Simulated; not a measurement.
# BaSO4: a frozen normal mode

The task, for BaSO4: trace the energy along mode 1.

Program: an electronic-structure code. Level of theory: DFT PBE, scalar-relativistic, plane waves, PAW. These are calculated values, not measurements.

1 further run of the same task is left out (set aside as unsound or not needed).

## (1) Starting point

It takes space group F-43m (No. 216, cubic). The conventional cell has a = 7.391 Å, b = 7.391 Å, c = 7.391 Å, α = 90.00°, β = 90.00°, γ = 90.00°. Ba (site symmetry -43m) has 12 O at 3.08 Å as nearest neighbours. S (site symmetry -43m) has 4 O at 1.49 Å as nearest neighbours. O (site symmetry 3m) has 1 S at 1.49 Å as nearest neighbours.

As a file:

```cif
data_structure
_symmetry_space_group_name_H-M 'P 1'
_symmetry_Int_Tables_number 1
_cell_length_a 5.2264
_cell_length_b 5.2264
_cell_length_c 5.2264
_cell_angle_alpha 60.000
_cell_angle_beta 60.000
_cell_angle_gamma 60.000
_cell_volume 100.95
loop_
_atom_site_label
_atom_site_type_symbol
_atom_site_fract_x
_atom_site_fract_y
_atom_site_fract_z
_atom_site_occupancy
Ba1 Ba 0.50000 0.50000 0.50000 1
S1 S 0.00000 0.00000 0.00000 1
O1 O 0.11677 0.11677 0.11677 1
O2 O 0.64968 0.11677 0.11677 1
O3 O 0.11677 0.64968 0.11677 1
O4 O 0.11677 0.11677 0.64968 1
```

It goes back to an entry of the Materials Project, which need not be the stable form.

This cell was relaxed beforehand with the same method: volume 16.82 Å³/atom, gap on the mesh 4.49 eV.

## (2) Zero of energy

The reference gives a free energy of -9124.0674 eV, pressure -0.01 GPa, largest force 0.002 eV/Å and gap on the mesh 4.49 eV. It was computed beforehand with the settings of the runs below.

## (3) Setting up a frozen normal mode

Mode 1 of the phonon run on this cell, counted from the lowest, is frozen in: each atom moves by x times its row below, so x is the largest displacement.

```
atom      ux      uy      uz
 Ba1   0.000   0.000   0.000
  S2   0.000   0.000   0.000
  O3   0.817  -0.408  -0.408
  O4  -0.817  -0.408  -0.408
  O5   0.000   0.408   0.408
  O6   0.000   0.408   0.408
```

## (4) x = -0.260 Å

Contents of input.yaml:

```yaml
crystal:
  lattice:
    - [0.0, 3.6956254942, 3.6956254942]
    - [3.6956254942, 0.0, 3.6956254942]
    - [3.6956254942, 3.6956254942, 0.0]
  atoms:
    - { symbol: Ba, position: [0.5, 0.5, 0.5] }
    - { symbol: S, position: [0.0, 0.0, 0.0] }
    - { symbol: O, position: [0.1742175568, 0.0880525309, 0.0880525309] }
    - { symbol: O, position: [0.6496773814, 0.1454958815, 0.1454958815] }
    - { symbol: O, position: [0.0880525309, 0.6496773814, 0.1167742062] }
    - { symbol: O, position: [0.0880525309, 0.1167742062, 0.6496773814] }
basis:
  ecutwfc: 420
kpoints:
  mp_grid: { grid: [6, 6, 6] }
hamiltonian:
  xc: pbe
scf:
  occupations: { method: gaussian, width: 0.05 }
output:
  forces: true
  stress: true
  eigenvalues: true
```

The run is started by

```sh
$ dft run input.yaml --threads 2 --pin off --max-ram 5120MiB --backend cpu --events-out ev --progress --plain --runs-dir out
```

The log of the run, cut to the lines that bear on the results:

```text
Warning: RAYON_NUM_THREADS=2 ignored (pool sized by the plan → 2); use --threads N
[...]
Pseudopotentials: kind: paw
Pseudopotential: Ba, paw, valence charge 10, recommended cutoff 420 eV (normal), Ba.paw
Pseudopotential: S, paw, valence charge 6, recommended cutoff 420 eV (normal), S.paw
Pseudopotential: O, paw, valence charge 6, recommended cutoff 420 eV (normal), O.paw
Functional definition: PBE
[...]
Crystal: 6 atoms, lattice volume = 100.947 Å³
Basis set: ecut = 420 eV, 1989 PW (Γ), exchange–correlation on 72×72×72 points (8 copies of the dense FFT grid, shifted against one another)
Bands: 26, of which v1, the nominal top of the filled ones, is band 20 counted from 1 (19 counted from 0)
Symmetry: 2 space group operations
Space group: Cm (ITA 8), of the structure as read, at distance tolerance 4.7e-5 Å
k-points: 68 of 216 (time reversal used)
[...]
SCF iter   1: F=—  HF=-9124.140543 eV  |F-HF|=—  |Δ(HF+E_count)|=         —  Δρ=1.92e-3  dr2=5.24e-3  ethr=1.77e-3  ⟨swp⟩=8.8  Hψ=11270  notcnv=0
[...]
SCF iter   7: F=-9124.142732 eV  HF=-9124.142732 eV  |F-HF|=5.49e-8  |Δ(HF+E_count)|=   2.75e-7  Δρ=6.75e-6  dr2=2.11e-8  ethr=2.50e-10  ⟨swp⟩=10.1  Hψ=9044  notcnv=0
[...]
SCF converged after 7 iterations
Free energy (F): -9124.142732 eV
[...]
E sigma→0 (E₀):  -9124.142732 eV
Fermi energy:    6.861117 eV
[...]
--- Forces (eV/Å), atoms counted from 1 ---
  atom   1  Ba     0.07945803     0.00827697     0.00827697
  atom   2  S      0.36919380     0.04984875     0.04984875
  atom   3  O     -0.65898596    -0.52107532    -0.52107532
  atom   4  O     -0.52998991     0.59681038     0.59681038
  atom   5  O      0.37017663    -0.26424747     0.13039222
  atom   6  O      0.37017663     0.13039222    -0.26424747
[...]
--- Stress (GPa, compression-positive) ---
       -2.073199       0.095130       0.095130
        0.095130      -1.865717      -1.095942
        0.095130      -1.095942      -1.865717
  P = ⅓ Tr σ = -1.9349 GPa (-19.349 kbar)
--- Band table (eV; the first three rows and the last of 68) ---
  k-point 0: bands = ["-21.0824", "-17.8944", "-13.7520", "-13.7272", "-13.6434", "-6.2008", "-6.1892", "-6.1841", "-4.3177", "-1.1686", "-1.1151", "-1.0861", "1.4601", "1.4767", "2.8555", "2.8786", "2.8863", "4.3905", "4.5015", "4.5240", "9.1773", "10.9982", "11.0081", "11.0514", "12.3559"]
[...]
```

Wall time 9.1 s (2 threads of Arm Neoverse V1, shared host); peak memory 0.42 GiB.

## (5) Variant: ecutwfc 350 eV, preconditioner none

input.yaml, as its differences from that of step 4:

```diff
@@ -13,3 +13,3 @@
 basis:
-  ecutwfc: 420
+  ecutwfc: "350 eV"
 kpoints:
@@ -20,5 +20,6 @@
   occupations: { method: gaussian, width: 0.05 }
+  mixing: { preconditioner: none }
 output:
   forces: true
+  eigenvalues: true
   stress: true
-  eigenvalues: true
```

The run is started by

```sh
$ dft run input.yaml --threads 2 --pin off --max-ram 5120MiB --backend cpu --events-out ev --progress --plain --runs-dir out
```

The log of the run, cut to the lines that bear on the results:

```text
Warning: basis.ecutwfc = 350 eV is below the records' recommended 420 eV, and the density's cutoff is lower with it unless basis.ecutrho_ratio is high enough to keep the records' density cutoff: compare with a run at a higher cutoff
Warning: RAYON_NUM_THREADS=2 ignored (pool sized by the plan → 2); use --threads N
[...]
Pseudopotentials: kind: paw
Pseudopotential: Ba, paw, valence charge 10, recommended cutoff 420 eV (normal), Ba.paw
Pseudopotential: S, paw, valence charge 6, recommended cutoff 420 eV (normal), S.paw
Pseudopotential: O, paw, valence charge 6, recommended cutoff 420 eV (normal), O.paw
Functional definition: PBE
[...]
Crystal: 6 atoms, lattice volume = 100.947 Å³
Basis set: ecut = 350 eV, 1459 PW (Γ), exchange–correlation on 64×64×64 points (8 copies of the dense FFT grid, shifted against one another)
Bands: 26, of which v1, the nominal top of the filled ones, is band 20 counted from 1 (19 counted from 0)
Symmetry: 2 space group operations
[...]
k-points: 68 of 216 (time reversal used)
[...]
SCF iter   1: F=—  HF=-9123.795537 eV  |F-HF|=—  |Δ(HF+E_count)|=         —  Δρ=4.54e-3  dr2=6.15e-3  ethr=1.77e-3  ⟨swp⟩=8.6  Hψ=11063  notcnv=0  defer=1
[...]
SCF iter   7: F=-9123.800515 eV  HF=-9123.800515 eV  |F-HF|=1.19e-9  |Δ(HF+E_count)|=   5.52e-8  Δρ=4.27e-6  dr2=8.97e-9  ethr=2.50e-10  ⟨swp⟩=9.6  Hψ=8812  notcnv=0
[...]
SCF converged after 7 iterations
Free energy (F): -9123.800515 eV
[...]
E sigma→0 (E₀):  -9123.800515 eV
Fermi energy:    6.857858 eV
[...]
--- Forces (eV/Å), atoms counted from 1 ---
  atom   1  Ba     0.07926875     0.00722647     0.00722647
  atom   2  S      0.37137593     0.05045936     0.05045936
  atom   3  O     -0.67850498    -0.54537591    -0.54537591
  atom   4  O     -0.55544952     0.61712243     0.61712243
  atom   5  O      0.39164596    -0.28122007     0.15178666
  atom   6  O      0.39164596     0.15178666    -0.28122007
[...]
--- Stress (GPa, compression-positive) ---
       -2.150373       0.090182       0.090182
        0.090183      -1.943575      -1.110382
        0.090183      -1.110382      -1.943575
  P = ⅓ Tr σ = -2.0125 GPa (-20.125 kbar)
--- Band table (eV; the first three rows and the last of 68) ---
[... band rows left out ...]
[...]
```

Run time: 8.4 s. Hardware: 2 threads of Arm Neoverse V1, shared host; peak memory 0.38 GiB.

```tsv
run	ending	energy change	pressure (GPa)	gap (eV)	force (eV/Å)	cycles	time
step 4	converged	0	-1.9	4.63	1.00	7	9.1 s
variant	converged	+57.0 meV/atom	-2.0	4.63	1.03	7	8.4 s
```

Changing the cutoff and mixing moves the energy by +57.0 meV/atom, and the largest force goes from 1.00 to 1.03 eV/Å. The lower cutoff gives the higher energy: the smaller basis describes the state less well. The log warns that the cutoff is under what these potentials recommend, so the shift is basis error. The variant is not converged in its settings.

## (6) At x = 0.195 Å

Contents of input.yaml:

```yaml
crystal:
  lattice:
    - [0.0, 3.6956254942, 3.6956254942]
    - [3.6956254942, 0.0, 3.6956254942]
    - [3.6956254942, 3.6956254942, 0.0]
  atoms:
    - { symbol: Ba, position: [0.5, 0.5, 0.5] }
    - { symbol: S, position: [0.0, 0.0, 0.0] }
    - { symbol: O, position: [0.0736916932, 0.1383154627, 0.1383154627] }
    - { symbol: O, position: [0.6496773814, 0.0952329497, 0.0952329497] }
    - { symbol: O, position: [0.1383154627, 0.6496773814, 0.1167742062] }
    - { symbol: O, position: [0.1383154627, 0.1167742062, 0.6496773814] }
basis:
  ecutwfc: 420
kpoints:
  mp_grid: { grid: [6, 6, 6] }
hamiltonian:
  xc: pbe
scf:
  occupations: { method: gaussian, width: 0.05 }
output:
  forces: true
  stress: true
  eigenvalues: true
```

The run is started by

```sh
$ dft run input.yaml --threads 2 --pin off --max-ram 5120MiB --backend cpu --events-out ev --progress --plain --runs-dir out
```

The log of the run, cut to the lines that bear on the results:

```text
[...]
SCF converged after 7 iterations
Free energy (F): -9124.119704 eV
[...]
E sigma→0 (E₀):  -9124.119704 eV
Fermi energy:    6.869795 eV
[...]
--- Forces (eV/Å), atoms counted from 1 ---
  atom   1  Ba     0.04097812    -0.00351827    -0.00351827
  atom   2  S      0.22588971    -0.02269226    -0.02269226
  atom   3  O     -0.23173210    -0.38745790    -0.38745790
  atom   4  O     -0.46020381     0.26839403     0.26839403
  atom   5  O      0.21254583    -0.04010610     0.18537693
  atom   6  O      0.21254583     0.18537693    -0.04010610
[...]
--- Stress (GPa, compression-positive) ---
       -1.204456      -0.042355      -0.042355
       -0.042356      -1.093447      -0.639968
       -0.042356      -0.639968      -1.093447
  P = ⅓ Tr σ = -1.1305 GPa (-11.305 kbar)
--- Band table (eV; the first three rows and the last of 68) ---
  k-point 0: bands = ["-21.1261", "-17.9581", "-13.7505", "-13.7370", "-13.6885", "-6.2315", "-6.2246", "-6.2222", "-4.2645", "-1.1269", "-1.0946", "-1.0782", "1.4547", "1.4634", "2.8805", "2.8924", "2.8977", "4.4838", "4.5512", "4.5639", "9.1589", "10.9818", "10.9862", "11.0126", "12.4796"]
[...]
```

It took 9.6 s on 2 threads of Arm Neoverse V1, shared host; peak memory 0.42 GiB.

## (7) x = -0.130 Å

Contents of input.yaml:

```yaml
crystal:
  lattice:
    - [0.0, 3.6956254942, 3.6956254942]
    - [3.6956254942, 0.0, 3.6956254942]
    - [3.6956254942, 3.6956254942, 0.0]
  atoms:
    - { symbol: Ba, position: [0.5, 0.5, 0.5] }
    - { symbol: S, position: [0.0, 0.0, 0.0] }
    - { symbol: O, position: [0.1454958815, 0.1024133685, 0.1024133685] }
    - { symbol: O, position: [0.6496773814, 0.1311350439, 0.1311350439] }
    - { symbol: O, position: [0.1024133685, 0.6496773814, 0.1167742062] }
    - { symbol: O, position: [0.1024133685, 0.1167742062, 0.6496773814] }
basis:
  ecutwfc: 420
kpoints:
  mp_grid: { grid: [6, 6, 6] }
hamiltonian:
  xc: pbe
scf:
  occupations: { method: gaussian, width: 0.05 }
output:
  forces: true
  stress: true
  eigenvalues: true
```

The run is started by

```sh
$ dft run input.yaml --threads 2 --pin off --max-ram 5120MiB --backend cpu --events-out ev --progress --plain --runs-dir out
```

The log of the run, cut to the lines that bear on the results:

```text
[...]
SCF converged after 7 iterations
Free energy (F): -9124.093930 eV
[...]
E sigma→0 (E₀):  -9124.093930 eV
Fermi energy:    6.874660 eV
[...]
--- Forces (eV/Å), atoms counted from 1 ---
  atom   1  Ba     0.01699783     0.00104442     0.00104442
  atom   2  S      0.10643040     0.00709078     0.00709078
  atom   3  O     -0.26677047    -0.09422807    -0.09422807
  atom   4  O     -0.04748206     0.20533026     0.20533026
  atom   5  O      0.09540178    -0.10980294    -0.00943824
  atom   6  O      0.09540178    -0.00943824    -0.10980294
[...]
--- Stress (GPa, compression-positive) ---
       -0.550673       0.013055       0.013055
        0.013057      -0.503501      -0.292360
        0.013057      -0.292360      -0.503501
  P = ⅓ Tr σ = -0.5192 GPa (-5.192 kbar)
--- Band table (eV; the first three rows and the last of 68) ---
  k-point 0: bands = ["-21.1581", "-18.0044", "-13.7488", "-13.7429", "-13.7210", "-6.2544", "-6.2511", "-6.2503", "-4.2255", "-1.0949", "-1.0798", "-1.0725", "1.4502", "1.4539", "2.8995", "2.9043", "2.9071", "4.5567", "4.5885", "4.5942", "9.1404", "10.9687", "10.9702", "10.9826", "12.5496"]
[...]
```

Run time: 9.7 s. Hardware: 2 threads of Arm Neoverse V1, shared host; peak memory 0.42 GiB.

## (8) x = 0.065 Å

Contents of input.yaml:

```yaml
crystal:
  lattice:
    - [0.0, 3.6956254942, 3.6956254942]
    - [3.6956254942, 0.0, 3.6956254942]
    - [3.6956254942, 3.6956254942, 0.0]
  atoms:
    - { symbol: Ba, position: [0.5, 0.5, 0.5] }
    - { symbol: S, position: [0.0, 0.0, 0.0] }
    - { symbol: O, position: [0.1024133685, 0.123954625, 0.123954625] }
    - { symbol: O, position: [0.6496773814, 0.1095937874, 0.1095937874] }
    - { symbol: O, position: [0.123954625, 0.6496773814, 0.1167742062] }
    - { symbol: O, position: [0.123954625, 0.1167742062, 0.6496773814] }
basis:
  ecutwfc: 420
kpoints:
  mp_grid: { grid: [6, 6, 6] }
hamiltonian:
  xc: pbe
scf:
  occupations: { method: gaussian, width: 0.05 }
output:
  forces: true
  stress: true
  eigenvalues: true
```

The run is started by

```sh
$ dft run input.yaml --threads 2 --pin off --max-ram 5120MiB --backend cpu --events-out ev --progress --plain --runs-dir out
```

The log of the run, cut to the lines that bear on the results:

```text
[...]
SCF converged after 7 iterations
Free energy (F): -9124.074530 eV
[...]
E sigma→0 (E₀):  -9124.074530 eV
Fermi energy:    6.877303 eV
[...]
--- Forces (eV/Å), atoms counted from 1 ---
  atom   1  Ba     0.00404868    -0.00012749    -0.00012749
  atom   2  S      0.02744371    -0.00093339    -0.00093339
  atom   3  O      0.02627774    -0.07015952    -0.07015952
  atom   4  O     -0.10436398     0.00459559     0.00459559
  atom   5  O      0.02324665     0.02156361     0.04504763
  atom   6  O      0.02324665     0.04504763     0.02156361
[...]
--- Stress (GPa, compression-positive) ---
       -0.144807      -0.001735      -0.001735
       -0.001736      -0.133348      -0.074590
       -0.001736      -0.074590      -0.133348
  P = ⅓ Tr σ = -0.1372 GPa (-1.372 kbar)
--- Band table (eV; the first three rows and the last of 68) ---
  k-point 0: bands = ["-21.1778", "-18.0325", "-13.7474", "-13.7460", "-13.7406", "-6.2685", "-6.2677", "-6.2675", "-4.2018", "-1.0748", "-1.0709", "-1.0691", "1.4473", "1.4482", "2.9112", "2.9123", "2.9132", "4.6033", "4.6115", "4.6130", "9.1271", "10.9602", "10.9605", "10.9637", "12.5293"]
[...]
```

Run time: 9.5 s. Hardware: 2 threads of Arm Neoverse V1, shared host; peak memory 0.42 GiB.

## (9) Variant: mp_grid.grid [9, 9, 9], mp_grid.shift [0.5, 0.5, 0.5], scf.algorithm density_mixing

input.yaml, as its differences from that of step 8:

```diff
@@ -15,3 +15,3 @@
 kpoints:
-  mp_grid: { grid: [6, 6, 6] }
+  mp_grid: { grid: [9, 9, 9], shift: [0.5, 0.5, 0.5] }
 hamiltonian:
@@ -20,5 +20,6 @@
   occupations: { method: gaussian, width: 0.05 }
+  algorithm: density_mixing
 output:
   forces: true
+  eigenvalues: true
   stress: true
-  eigenvalues: true
```

The run is started by

```sh
$ dft run input.yaml --threads 2 --pin off --max-ram 5120MiB --backend cpu --events-out ev --progress --plain --runs-dir out
```

The log of the run, cut to the lines that bear on the results:

```text
Warning: RAYON_NUM_THREADS=2 ignored (pool sized by the plan → 2); use --threads N
[...]
Pseudopotentials: kind: paw
Pseudopotential: Ba, paw, valence charge 10, recommended cutoff 420 eV (normal), Ba.paw
Pseudopotential: S, paw, valence charge 6, recommended cutoff 420 eV (normal), S.paw
Pseudopotential: O, paw, valence charge 6, recommended cutoff 420 eV (normal), O.paw
Functional definition: PBE
[...]
Crystal: 6 atoms, lattice volume = 100.947 Å³
Basis set: ecut = 420 eV, 1989 PW (Γ), exchange–correlation on 72×72×72 points (8 copies of the dense FFT grid, shifted against one another)
Bands: 26, of which v1, the nominal top of the filled ones, is band 20 counted from 1 (19 counted from 0)
Symmetry: 2 space group operations
Space group: Cm (ITA 8), of the structure as read, at distance tolerance 4.7e-5 Å
k-points: 205 of 729 (time reversal used)
[...]
SCF iter   1: F=—  HF=-9124.071342 eV  |F-HF|=—  |Δ(HF+E_count)|=         —  Δρ=1.89e-3  dr2=6.29e-3  ethr=1.77e-3  ⟨swp⟩=10.3  Hψ=36130  notcnv=0
[...]
SCF iter   7: F=-9124.074488 eV  HF=-9124.074488 eV  |F-HF|=8.93e-9  |Δ(HF+E_count)|=   7.21e-8  Δρ=7.45e-6  dr2=4.35e-8  ethr=2.50e-10  ⟨swp⟩=9.4  Hψ=26519  notcnv=0
[...]
SCF converged after 7 iterations
Free energy (F): -9124.074488 eV
[...]
E sigma→0 (E₀):  -9124.074488 eV
Fermi energy:    6.900007 eV
[...]
--- Forces (eV/Å), atoms counted from 1 ---
  atom   1  Ba     0.00404851    -0.00012869    -0.00012869
  atom   2  S      0.02745638    -0.00093712    -0.00093712
  atom   3  O      0.02626686    -0.07012247    -0.07012247
  atom   4  O     -0.10431916     0.00457306     0.00457306
  atom   5  O      0.02323197     0.02156076     0.04503613
  atom   6  O      0.02323197     0.04503613     0.02156076
[...]
--- Stress (GPa, compression-positive) ---
       -0.144909      -0.001884      -0.001884
       -0.001886      -0.133431      -0.074662
       -0.001886      -0.074662      -0.133431
  P = ⅓ Tr σ = -0.1373 GPa (-1.373 kbar)
--- Band table (eV; the first three rows and the last of 205) ---
[... band rows left out ...]
[...]
```

It took 32 s on 2 threads of Arm Neoverse V1, shared host; peak memory 0.66 GiB.

```tsv
run	ending	energy change	pressure (GPa)	gap (eV)	force (eV/Å)	cycles	time
step 8	converged	0	-0.1	4.50	0.10	7	9.5 s
variant	converged	0.0 meV/atom	-0.1	4.55	0.10	7	32 s
```

Changing the k-point mesh and solver moves the energy by 0.0 meV/atom, and the gap on the mesh goes from 4.50 to 4.55 eV. The energy is not variational in the mesh, so the sign tells nothing. A gap read on a mesh depends on which points the mesh holds, and a coarse mesh shifts the density too. Cost: 32 s against 9.5 s.

## (10) At x = 0.228 Å

Contents of input.yaml:

```yaml
crystal:
  lattice:
    - [0.0, 3.6956254942, 3.6956254942]
    - [3.6956254942, 0.0, 3.6956254942]
    - [3.6956254942, 3.6956254942, 0.0]
  atoms:
    - { symbol: Ba, position: [0.5, 0.5, 0.5] }
    - { symbol: S, position: [0.0, 0.0, 0.0] }
    - { symbol: O, position: [0.0665112744, 0.1419056721, 0.1419056721] }
    - { symbol: O, position: [0.6496773814, 0.0916427403, 0.0916427403] }
    - { symbol: O, position: [0.1419056721, 0.6496773814, 0.1167742062] }
    - { symbol: O, position: [0.1419056721, 0.1167742062, 0.6496773814] }
basis:
  ecutwfc: 420
kpoints:
  mp_grid: { grid: [6, 6, 6] }
hamiltonian:
  xc: pbe
scf:
  occupations: { method: gaussian, width: 0.05 }
output:
  forces: true
  stress: true
  eigenvalues: true
```

The run is started by

```sh
$ dft run input.yaml --threads 2 --pin off --max-ram 5120MiB --backend cpu --events-out ev --progress --plain --runs-dir out
```

The log of the run, cut to the lines that bear on the results:

```text
Warning: RAYON_NUM_THREADS=2 ignored (pool sized by the plan → 2); use --threads N
[...]
Pseudopotentials: kind: paw
Pseudopotential: Ba, paw, valence charge 10, recommended cutoff 420 eV (normal), Ba.paw
Pseudopotential: S, paw, valence charge 6, recommended cutoff 420 eV (normal), S.paw
Pseudopotential: O, paw, valence charge 6, recommended cutoff 420 eV (normal), O.paw
Functional definition: PBE
[...]
Crystal: 6 atoms, lattice volume = 100.947 Å³
Basis set: ecut = 420 eV, 1989 PW (Γ), exchange–correlation on 72×72×72 points (8 copies of the dense FFT grid, shifted against one another)
Bands: 26, of which v1, the nominal top of the filled ones, is band 20 counted from 1 (19 counted from 0)
Symmetry: 2 space group operations
Space group: Cm (ITA 8), of the structure as read, at distance tolerance 4.7e-5 Å
k-points: 68 of 216 (time reversal used)
[...]
SCF iter   1: F=—  HF=-9124.129815 eV  |F-HF|=—  |Δ(HF+E_count)|=         —  Δρ=1.90e-3  dr2=5.42e-3  ethr=1.77e-3  ⟨swp⟩=9.0  Hψ=11368  notcnv=0
[...]
SCF iter   7: F=-9124.132236 eV  HF=-9124.132236 eV  |F-HF|=5.51e-8  |Δ(HF+E_count)|=   1.78e-7  Δρ=6.95e-6  dr2=2.30e-8  ethr=2.50e-10  ⟨swp⟩=9.9  Hψ=9037  notcnv=0
[...]
SCF converged after 7 iterations
Free energy (F): -9124.132236 eV
[...]
E sigma→0 (E₀):  -9124.132236 eV
Fermi energy:    6.866056 eV
[...]
--- Forces (eV/Å), atoms counted from 1 ---
  atom   1  Ba     0.05813558    -0.00556613    -0.00556613
  atom   2  S      0.29577926    -0.03479055    -0.03479055
  atom   3  O     -0.36669201    -0.49001382    -0.49001382
  atom   4  O     -0.56046340     0.38552945     0.38552945
  atom   5  O      0.28663667    -0.08001572     0.22485070
  atom   6  O      0.28663667     0.22485070    -0.08001572
[...]
--- Stress (GPa, compression-positive) ---
       -1.614503      -0.065590      -0.065590
       -0.065591      -1.459558      -0.855991
       -0.065591      -0.855991      -1.459558
  P = ⅓ Tr σ = -1.5112 GPa (-15.112 kbar)
--- Band table (eV; the first three rows and the last of 68) ---
[... band rows left out ...]
[...]
```

It took 9.4 s on 2 threads of Arm Neoverse V1, shared host; peak memory 0.42 GiB.

[end of part 1 of 2]
